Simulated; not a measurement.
# SF₆: energies up the ladder

Aim: energies up the ladder, for SF₆, with the cost of each level.

Method: the levels named in each step.

**What is known from experiment.**

The fluorine K-edge absorption of SF₆ gas was measured by photoion yield, with the photon energy calibrated against the Kγ line of helium-like oxygen. The first resonance, a₁g, lies at 688.448 ± 0.06 eV [1]. Earlier measurements tabulated with it fall within about 0.6 eV on either side [1]. Further peaks follow at 692.082, 694.217 and 696.296 eV, each ± 0.06 eV [1], and a t₂g resonance at 699.446 eV [3]. The middle three are blends, so each maximum is better compared with a simulated band than with a single transition. The accompanying TDDFT spectrum was shifted to match the first resonance [3], and therefore does not test its absolute energy.

For F 1s ionisation, an earlier XPS value of 694.6 eV is quoted beside an edge energy about 2.4 eV higher from the calibrated work [1]. The XPS value is the closer to the usual figure of about 695 eV. If it holds, the 696.296 eV peak lies above the threshold.

Hard X-ray photoelectron spectra of the gas show states with two 1s holes and one electron promoted to an empty valence orbital. Relative to the neutral ground state, the fluorine peaks lie near 1478.5 and 1485.0 eV, and the sulphur peak near 5168.5 eV with a shoulder near 5171.0 eV, all ± 0.7 eV [4]. Relativity raises the sulphur energies appreciably, so a calculation must include it.

Potassium-ion energy loss in K + SF₆ collisions gives vertical electron affinities of −2.77 ± 0.14 and −6.33 ± 0.10 eV from fitted peaks [2]. The second is related to a dissociative attachment resonance near 5.4 eV that yields F⁻, a mismatch of 0.9 eV being considered acceptable [2].

A weak feature at lower energy loss gives 0.95 ± 0.11 eV, attributed to intact SF₆⁻ and found to agree with earlier adiabatic affinities [2]. Its reading as a vertical affinity is doubtful, because the S–F bonds lengthen markedly on attachment. An earlier adiabatic value of 0.32 ± 0.15 eV at 0 K, also quoted there [2], is far below the usual value of about 1.0 eV.

Sources

[1] "A new benchmark of soft X-ray transition energies of Ne, CO2, and SF6: paving a pathway towards ppm accuracy" (2022, doi:10.1140/epjd/s10053-022-00355-0)
[2] "SF6 Negative Ion Formation in Charge Transfer Experiments" (2024, doi:10.3390/molecules29174118)
[3] "A new benchmark of soft X-ray transition energies of Ne, CO$_2$, and SF$_6$: paving a pathway towards ppm accuracy" (2022, arXiv:2203.03725)
[4] "Cationic double K-hole pre-edge states of CS2 and SF6" (2017, doi:10.1038/s41598-017-13607-6)

The runs below aren't set against these values.

**1. Starting point**

Bond lengths: F1–S2 1.590 Å, S2–F3 1.590 Å, S2–F4 1.590 Å, S2–F5 1.590 Å, S2–F6 1.590 Å, S2–F7 1.590 Å. Angles (14 of 15 angles, heavy atoms first): F1–S2–F3 90.0°, F1–S2–F4 90.0°, F1–S2–F5 90.0°, F1–S2–F6 90.0°, F1–S2–F7 180.0°, F3–S2–F4 90.0°, F3–S2–F5 90.0°, F3–S2–F6 180.0°, F3–S2–F7 90.0°, F4–S2–F5 180.0°, F4–S2–F6 90.0°, F4–S2–F7 90.0°, F5–S2–F6 90.0°, F5–S2–F7 90.0°.

Coordinates:

```xyz
7

F    -0.4317    1.2067   -0.9417
S     0.0001    0.0000    0.0000
F     1.4696    0.6003    0.0960
F     0.4285   -0.8440   -1.2781
F    -0.4282    0.8444    1.2779
F    -1.4697   -0.6003   -0.0956
F     0.4317   -1.2067    0.9417
```

**2. A rough first relaxation, PBE-D4/def2-SVP**

This run stands in another session on the same molecule. It ended at:

```xyz
7

F    -0.4365    1.2205   -0.9524
S     0.0001    0.0001    0.0000
F     1.4863    0.6073    0.0970
F     0.4331   -0.8537   -1.2925
F    -0.4330    0.8539    1.2925
F    -1.4862   -0.6072   -0.0969
F     0.4365   -1.2204    0.9524
```

**3. Relaxation, PBE0-D4/def2-TZVPP**

This run stands in another session on the same molecule. It ended at:

```xyz
7

F    -0.4247    1.1877   -0.9268
S     0.0000    0.0001    0.0000
F     1.4464    0.5909    0.0943
F     0.4215   -0.8308   -1.2577
F    -0.4214    0.8309    1.2578
F    -1.4463   -0.5908   -0.0943
F     0.4248   -1.1876    0.9269
```

**4. Frequencies, PBE0-D4/def2-TZVPP**

Contents of input.yaml:

```yaml
crystal:
  periodic: [false, false, false]
  atoms:
    - { symbol: F, position_ang: [-0.42471355, 1.18767965, -0.92682303] }
    - { symbol: S, position_ang: [4.75e-05, 5.975e-05, 2.126e-05] }
    - { symbol: F, position_ang: [1.44637312, 0.59094738, 0.0943429] }
    - { symbol: F, position_ang: [0.421507, -0.83078038, -1.25774615] }
    - { symbol: F, position_ang: [-0.42140937, 0.8309115, 1.25778242] }
    - { symbol: F, position_ang: [-1.4462772, -0.59083269, -0.09428887] }
    - { symbol: F, position_ang: [0.42480251, -1.18756521, 0.92686146] }
basis:
  gaussian: { orbitals: def2-TZVPP }
hamiltonian:
  xc: pbe0
  dispersion: d4
phonons: {}
```

Started as:

```sh
> dft run input.yaml --threads 4 --pin off --max-ram 10240MiB --backend cpu --events-out ev --progress --plain --runs-dir out
```

Standard output, cut to the lines that bear on the results:

```text
Warning: RAYON_NUM_THREADS=4 ignored (pool sized by the plan → 4); use --threads N
[...]
Functional definition: PBE0
[...]
1251 factors; their error is unknown
[...]
mean field -27123.83813988 eV, -996.7826664429 hartree, gradient 6.9e-6 eV, S^2 0.000000; 0 other end points of the search recorded, 0 dependent functions left out
[...]
reference -27123.83815300 eV, -996.7826669248 hartree; 35, 35 occupied and 193, 193 virtual orbitals, 1251 factors
[...]
1251 factors; their error is unknown
mean field -27123.83810066 eV, -996.7826650016 hartree, gradient 1.6e-6 eV, S^2 0.000000; 0 other end points of the search recorded, 0 dependent functions left out
[...]
reference -27123.83811378 eV, -996.7826654835 hartree; 35, 35 occupied and 193, 193 virtual orbitals, 1251 factors
[...]
1251 factors; their error is unknown
mean field -27123.83810610 eV, -996.7826652015 hartree, gradient 9.0e-7 eV, S^2 0.000000; 0 other end points of the search recorded, 0 dependent functions left out
[...]
reference -27123.83811922 eV, -996.7826656834 hartree; 35, 35 occupied and 193, 193 virtual orbitals, 1251 factors
[...]
1251 factors; their error is unknown
[...]
mean field -27123.83807483 eV, -996.7826640523 hartree, gradient 1.6e-6 eV, S^2 0.000000; 0 other end points of the search recorded, 0 dependent functions left out
[...]
reference -27123.83808795 eV, -996.7826645342 hartree; 35, 35 occupied and 193, 193 virtual orbitals, 1251 factors
[...]
reference -27123.83808784 eV, -996.7826645305 hartree; 35, 35 occupied and 193, 193 virtual orbitals, 1251 factors
[...]
1251 factors; their error is unknown
mean field -27123.83808940 eV, -996.7826645877 hartree, gradient 8.9e-7 eV, S^2 0.000000; 0 other end points of the search recorded, 0 dependent functions left out
[...]
reference -27123.83810252 eV, -996.7826650697 hartree; 35, 35 occupied and 193, 193 virtual orbitals, 1251 factors
[...]
1251 factors; their error is unknown
mean field -27123.83807703 eV, -996.7826641332 hartree, gradient 9.1e-7 eV, S^2 0.000000; 0 other end points of the search recorded, 0 dependent functions left out
[...]
reference -27123.83809015 eV, -996.7826646151 hartree; 35, 35 occupied and 193, 193 virtual orbitals, 1251 factors
Total energy: -27123.96496825 eV, -996.7873272994 hartree
Atom 0 at    -0.424714     1.187680    -0.926823 Å, force     0.000039    -0.000003     0.000043 eV/Å
Atom 1 at     0.000048     0.000060     0.000021 Å, force    -0.000001    -0.000001     0.000001 eV/Å
Atom 2 at     1.446373     0.590947     0.094343 Å, force    -0.000039     0.000002    -0.000043 eV/Å
Atom 3 at     0.421507    -0.830780    -1.257746 Å, force    -0.000034    -0.000023     0.000051 eV/Å
Atom 4 at    -0.421409     0.830912     1.257782 Å, force    -0.000015    -0.000063    -0.000011 eV/Å
Atom 5 at    -1.446277    -0.590833    -0.094289 Å, force     0.000031     0.000032    -0.000038 eV/Å
Atom 6 at     0.424803    -1.187565     0.926861 Å, force     0.000019     0.000055    -0.000003 eV/Å
Dipole moment:     0.000000     0.000000    -0.000000 e Å
Vibrations: 343.75 343.76 343.76 518.49 518.49 518.49 610.35 610.35 610.35 646.27 646.27 778.42 960.71 960.71 960.71 cm⁻¹, zero-point energy 0.580920 eV
```

It took 3.3 min on 4 threads of Intel Xeon Platinum 8259CL at 2.50GHz (Skylake/Cascade Lake), shared host; peak memory 0.7 GiB.

Harmonic frequencies (cm⁻¹; negative: imaginary): 344, 344, 344, 518, 518, 518, 610, 610, 610, 646, 646, 778, 961, 961, 961.

**5. Single point, PBE-D4/def2-TZVPP**

input.yaml, as its differences from that of step 4:

```diff
@@ -13,4 +13,3 @@
 hamiltonian:
-  xc: pbe0
+  xc: pbe
   dispersion: d4
-phonons: {}
```

Started as:

```sh
> dft run input.yaml --threads 4 --pin off --max-ram 10240MiB --backend cpu --events-out ev --progress --plain --runs-dir out
```

Standard output:

```text
Warning: RAYON_NUM_THREADS=4 ignored (pool sized by the plan → 4); use --threads N
Engine: dft, x86_64-unknown-linux-gnu
Functional definition: PBE
  parameter kappa = 0.804
  parameter beta = 0.06672455060314922
  exchange = pbe_x(kappa = kappa, mu = beta*pi^2/3)
  correlation = pbe_c(beta = beta)
1220 factors; their error is unknown
mean field evaluation 1: about -27115.4491 eV, gradient 7.9e1 eV
mean field evaluation 2: about -27091.4611 eV, gradient 1.6e2 eV
mean field evaluation 4: about -27123.3001 eV, gradient 3.5e0 eV
mean field evaluation 8: about -27123.3250 eV, gradient 3.3e-2 eV
mean field evaluation 16: about -27123.3130 eV, gradient 3.3e-5 eV
mean field -27123.31296160 eV, -996.7633664968 hartree, gradient 1.3e-5 eV, S^2 0.000000; 0 other end points of the search recorded, 0 dependent functions left out
reference -27123.31297888 eV, -996.7633671321 hartree; 35, 35 occupied and 193, 193 virtual orbitals, 1220 factors
Total energy: -27123.46762126 eV, -996.7690501345 hartree
```

It took 2.5 s on 4 threads of Intel Xeon Platinum 8259CL at 2.50GHz (Skylake/Cascade Lake), shared host; peak memory 0.31 GiB.

**6. Single point, r2SCAN-D4/def2-TZVPP**

input.yaml, as its differences from that of step 5:

```diff
@@ -13,3 +13,3 @@
 hamiltonian:
-  xc: pbe
+  xc: r2scan
   dispersion: d4
```

Started as:

```sh
> dft run input.yaml --threads 4 --pin off --max-ram 10240MiB --backend cpu --events-out ev --progress --plain --runs-dir out
```

Standard output:

```text
Warning: RAYON_NUM_THREADS=4 ignored (pool sized by the plan → 4); use --threads N
Engine: dft, x86_64-unknown-linux-gnu
Functional definition: r2SCAN
  parameter k0 = 0.174
  parameter k1 = 0.065
  parameter a1 = 4.9479
  exchange = r2scan_x(k0 = k0, k1 = k1, a1 = a1)
  correlation = r2scan_c
1220 factors; their error is unknown
mean field evaluation 1: about -27128.6112 eV, gradient 7.6e1 eV
mean field evaluation 2: about -27112.1742 eV, gradient 1.4e2 eV
mean field evaluation 4: about -27136.0068 eV, gradient 2.5e0 eV
mean field evaluation 8: about -27136.0103 eV, gradient 6.2e-2 eV
mean field evaluation 16: about -27135.9978 eV, gradient 3.7e-5 eV
mean field -27135.99775787 eV, -997.2295241616 hartree, gradient 3.6e-5 eV, S^2 0.000000; 0 other end points of the search recorded, 0 dependent functions left out
reference -27135.99776221 eV, -997.2295243214 hartree; 35, 35 occupied and 193, 193 virtual orbitals, 1220 factors
Total energy: -27136.03401430 eV, -997.2308565610 hartree
```

Run time: 4.2 s. Hardware: 4 threads of Intel Xeon Platinum 8259CL at 2.50GHz (Skylake/Cascade Lake), shared host; peak memory 0.34 GiB.

**7. Single point, B3LYP-D4/def2-TZVPP**

input.yaml, as its differences from that of step 6:

```diff
@@ -13,3 +13,3 @@
 hamiltonian:
-  xc: r2scan
+  xc: { name: B3LYP }
   dispersion: d4
```

Started as:

```sh
> dft run input.yaml --threads 4 --pin off --max-ram 10240MiB --backend cpu --events-out ev --progress --plain --runs-dir out
```

Standard output:

```text
Warning: RAYON_NUM_THREADS=4 ignored (pool sized by the plan → 4); use --threads N
Engine: dft, x86_64-unknown-linux-gnu
Functional definition: B3LYP
  parameter a0 = 0.2
  parameter ax = 0.72
  parameter ac = 0.81
  exchange = (1 - a0 - ax)*slater_x + ax*b88_x + a0*exact_x
  correlation = (1 - ac)*vwn_rpa_c + ac*lyp_c
1232 factors; their error is unknown
mean field evaluation 1: about -27134.1997 eV, gradient 8.1e1 eV
mean field evaluation 2: about -27119.0994 eV, gradient 1.4e2 eV
mean field evaluation 4: about -27142.7557 eV, gradient 2.2e0 eV
mean field evaluation 8: about -27142.7731 eV, gradient 3.2e-2 eV
mean field evaluation 16: about -27142.8292 eV, gradient 1.6e-5 eV
mean field -27142.82918163 eV, -997.4805743544 hartree, gradient 1.3e-5 eV, S^2 0.000000; 0 other end points of the search recorded, 0 dependent functions left out
reference -27142.82933323 eV, -997.4805799257 hartree; 35, 35 occupied and 193, 193 virtual orbitals, 1232 factors
Total energy: -27143.07863944 eV, -997.4897417598 hartree
```

It took 3.8 s on 4 threads of Intel Xeon Platinum 8259CL at 2.50GHz (Skylake/Cascade Lake), shared host; peak memory 0.49 GiB.

**8. Single point, wB97M-V/def2-TZVPP**

input.yaml, as its differences from that of step 7:

```diff
@@ -13,3 +13,2 @@
 hamiltonian:
-  xc: { name: B3LYP }
-  dispersion: d4
+  xc: { name: wB97M-V }
```

Started as:

```sh
> dft run input.yaml --threads 4 --pin off --max-ram 10240MiB --backend cpu --events-out ev --progress --plain --runs-dir out
```

Standard output, cut to the lines that bear on the results:

```text
Warning: RAYON_NUM_THREADS=4 ignored (pool sized by the plan → 4); use --threads N
[...]
Functional definition: wB97M-V
[...]
  gx(w, u) = 1 - cx + cx01*u + cx10*w
  gss(w, u) = css00 + css04*u^4 + css10*w + css20*w^2 + css43*w^4*u^3
  gos(w, u) = cos00 + cos10*w + (cos20 + cos21*u)*w^2 + (cos60 + cos61*u)*w^6
[...]
      + integral(e_c_pw_mod_opposite_spin*gos(b97_w_opposite, b97_u_opposite)) + vv10(b, c)
1227 factors; their error is unknown
207 factors; integrals over basis functions are off by at most 3.2e-6 eV
[...]
mean field -27138.76889218 eV, -997.3313614695 hartree, gradient 3.1e-5 eV, S^2 0.000000; 0 other end points of the search recorded, 0 dependent functions left out
reference -27138.76891430 eV, -997.3313622821 hartree; 35, 35 occupied and 193, 193 virtual orbitals, 1227 factors
Total energy: -27138.76891430 eV, -997.3313622821 hartree
```

Wall time 9.2 s (4 threads of Intel Xeon Platinum 8259CL at 2.50GHz (Skylake/Cascade Lake), shared host); peak memory 0.63 GiB.

**9. Single point, B2PLYP/def2-TZVPP**

input.yaml, as its differences from that of step 8:

```diff
@@ -13,2 +13,2 @@
 hamiltonian:
-  xc: { name: wB97M-V }
+  xc: { name: B2PLYP }
```

Started as:

```sh
> dft run input.yaml --threads 4 --pin off --max-ram 10240MiB --backend cpu --events-out ev --progress --plain --runs-dir out
```

Standard output, cut to the lines that bear on the results:

```text
Warning: RAYON_NUM_THREADS=4 ignored (pool sized by the plan → 4); use --threads N
[...]
Functional definition: B2PLYP
[...]
1495 factors; integrals over basis functions are off by at most 1.5e-3 eV
[...]
mean field -27115.85855692 eV, -996.4894221779 hartree, gradient 5.5e-6 eV, S^2 0.000000; 0 other end points of the search recorded, 0 dependent functions left out
11 core orbitals not correlated: weight in the atoms' cores, before any rotation towards them, 1.000 or more for the frozen orbitals, at most 0.000 for the correlated occupied ones
reference -27115.85865571 eV, -996.4894258082 hartree; 24, 24 occupied and 193, 193 virtual orbitals, 1495 factors
second order -55.45126370 eV of doubles, -0.00000000 eV of singles
Total energy: -27130.83049691 eV, -997.0396308240 hartree
```

Run time: 7.2 s. Hardware: 4 threads of Intel Xeon Platinum 8259CL at 2.50GHz (Skylake/Cascade Lake), shared host; peak memory 0.64 GiB.

**10. Single point, LDA/def2-TZVPP**

input.yaml, as its differences from that of step 9:

```diff
@@ -13,2 +13,2 @@
 hamiltonian:
-  xc: { name: B2PLYP }
+  xc: lda
```

Started as:

```sh
> dft run input.yaml --threads 4 --pin off --max-ram 10240MiB --backend cpu --events-out ev --progress --plain --runs-dir out
```

Standard output:

```text
Warning: RAYON_NUM_THREADS=4 ignored (pool sized by the plan → 4); use --threads N
Engine: dft, x86_64-unknown-linux-gnu
Functional definition: SPW92
  exchange = slater_x
  correlation = pw_c
1220 factors; their error is unknown
mean field evaluation 1: about -26996.9332 eV, gradient 7.5e1 eV
mean field evaluation 2: about -26973.3665 eV, gradient 1.6e2 eV
mean field evaluation 4: about -27004.0542 eV, gradient 3.6e0 eV
mean field evaluation 8: about -27004.0769 eV, gradient 3.5e-2 eV
mean field -27004.06513015 eV, -992.3810895203 hartree, gradient 8.0e-5 eV, S^2 0.000000; 0 other end points of the search recorded, 0 dependent functions left out
reference -27004.06514618 eV, -992.3810901092 hartree; 35, 35 occupied and 193, 193 virtual orbitals, 1220 factors
Total energy: -27004.06514618 eV, -992.3810901092 hartree
```

It took 1.6 s on 4 threads of Intel Xeon Platinum 8259CL at 2.50GHz (Skylake/Cascade Lake), shared host; peak memory 0.3 GiB.

**11. Single point, PBE0-D4/def2-SVP**

input.yaml, as its differences from that of step 10:

```diff
@@ -11,4 +11,5 @@
 basis:
-  gaussian: { orbitals: def2-TZVPP }
+  gaussian: { orbitals: def2-SVP }
 hamiltonian:
-  xc: lda
+  xc: pbe0
+  dispersion: d4
```

Started as:

```sh
> dft run input.yaml --threads 4 --pin off --max-ram 10240MiB --backend cpu --events-out ev --progress --plain --runs-dir out
```

Standard output:

```text
Warning: RAYON_NUM_THREADS=4 ignored (pool sized by the plan → 4); use --threads N
Engine: dft, x86_64-unknown-linux-gnu
Functional definition: PBE0
  parameter a = 0.25
  parameter kappa = 0.804
  parameter beta = 0.06672455060314922
  exchange = (1 - a)*pbe_x(kappa = kappa, mu = beta*pi^2/3) + a*exact_x
  correlation = pbe_c(beta = beta)
938 factors; integrals over basis functions are off by at most 8.7e-4 eV
mean field evaluation 1: about -27089.3333 eV, gradient 7.4e1 eV
mean field evaluation 2: about -27080.6845 eV, gradient 1.1e2 eV
mean field evaluation 4: about -27097.8538 eV, gradient 8.2e-1 eV
mean field evaluation 8: about -27098.0453 eV, gradient 1.1e-2 eV
mean field -27098.04528954 eV, -995.8347966760 hartree, gradient 2.6e-5 eV, S^2 0.000000; 0 other end points of the search recorded, 0 dependent functions left out
reference -27098.04529567 eV, -995.8347969009 hartree; 35, 35 occupied and 67, 67 virtual orbitals, 938 factors
Total energy: -27098.17211092 eV, -995.8394572756 hartree
```

It took 1.6 s on 4 threads of Intel Xeon Platinum 8259CL at 2.50GHz (Skylake/Cascade Lake), shared host; peak memory 0.23 GiB.

**12. Single point, PBE-D4/def2-SVP**

input.yaml, as its differences from that of step 11:

```diff
@@ -13,3 +13,3 @@
 hamiltonian:
-  xc: pbe0
+  xc: pbe
   dispersion: d4
```

Started as:

```sh
> dft run input.yaml --threads 4 --pin off --max-ram 10240MiB --backend cpu --events-out ev --progress --plain --runs-dir out
```

Standard output:

```text
Warning: RAYON_NUM_THREADS=4 ignored (pool sized by the plan → 4); use --threads N
Engine: dft, x86_64-unknown-linux-gnu
Functional definition: PBE
  parameter kappa = 0.804
  parameter beta = 0.06672455060314922
  exchange = pbe_x(kappa = kappa, mu = beta*pi^2/3)
  correlation = pbe_c(beta = beta)
1093 factors; their error is unknown
mean field evaluation 1: about -27088.4556 eV, gradient 7.7e1 eV
mean field evaluation 2: about -27066.0926 eV, gradient 1.5e2 eV
mean field evaluation 4: about -27097.5351 eV, gradient 2.5e0 eV
mean field evaluation 8: about -27097.5437 eV, gradient 2.2e-2 eV
mean field -27097.46782189 eV, -995.8135751311 hartree, gradient 1.3e-5 eV, S^2 0.000000; 0 other end points of the search recorded, 0 dependent functions left out
reference -27097.46783027 eV, -995.8135754391 hartree; 35, 35 occupied and 67, 67 virtual orbitals, 1093 factors
Total energy: -27097.62247265 eV, -995.8192584415 hartree
```

Wall time 1 s (4 threads of Intel Xeon Platinum 8259CL at 2.50GHz (Skylake/Cascade Lake), shared host); peak memory 0.16 GiB.

**13. The levels compared**

```tsv
level	F1–S2 (Å)	S2–F3 (Å)	S2–F4 (Å)	rotational constants (MHz)	dipole (D)	highest frequency (cm⁻¹)	CPU time
PBE0-D4/def2-TZVPP	1.5652	1.5652	1.5652	2714.5, 2714.5, 2714.5	0.00	961	1.9 min
```

Constants are for the commonest isotopes at the equilibrium geometry; times are CPU times of the relaxations.

**14. Total energies**

```tsv
level	energy (eV)	CPU time
PBE-D4/def2-TZVPP	-27123.4676	8.6 s
r2SCAN-D4/def2-TZVPP	-27136.0340	15 s
B3LYP-D4/def2-TZVPP	-27143.0786	14 s
wB97M-V/def2-TZVPP	-27138.7689	34 s
B2PLYP/def2-TZVPP	-27130.8305	26 s
LDA/def2-TZVPP	-27004.0651	5.4 s
PBE0-D4/def2-SVP	-27098.1721	5.5 s
PBE-D4/def2-SVP	-27097.6225	3.6 s
```

**15. What came out**

```
                         quantity            value
      F1–S2 at PBE0-D4/def2-TZVPP          1.565 Å
      S2–F3 at PBE0-D4/def2-TZVPP          1.565 Å
      S2–F4 at PBE0-D4/def2-TZVPP          1.565 Å
frequencies at PBE0-D4/def2-TZVPP  344 to 961 cm⁻¹
        energy at PBE-D4/def2-SVP    -27097.622 eV
```

No mode is imaginary, so the geometry is a minimum. These totals serve in differences with atoms or fragments at the same level; alone they don't rank the methods.
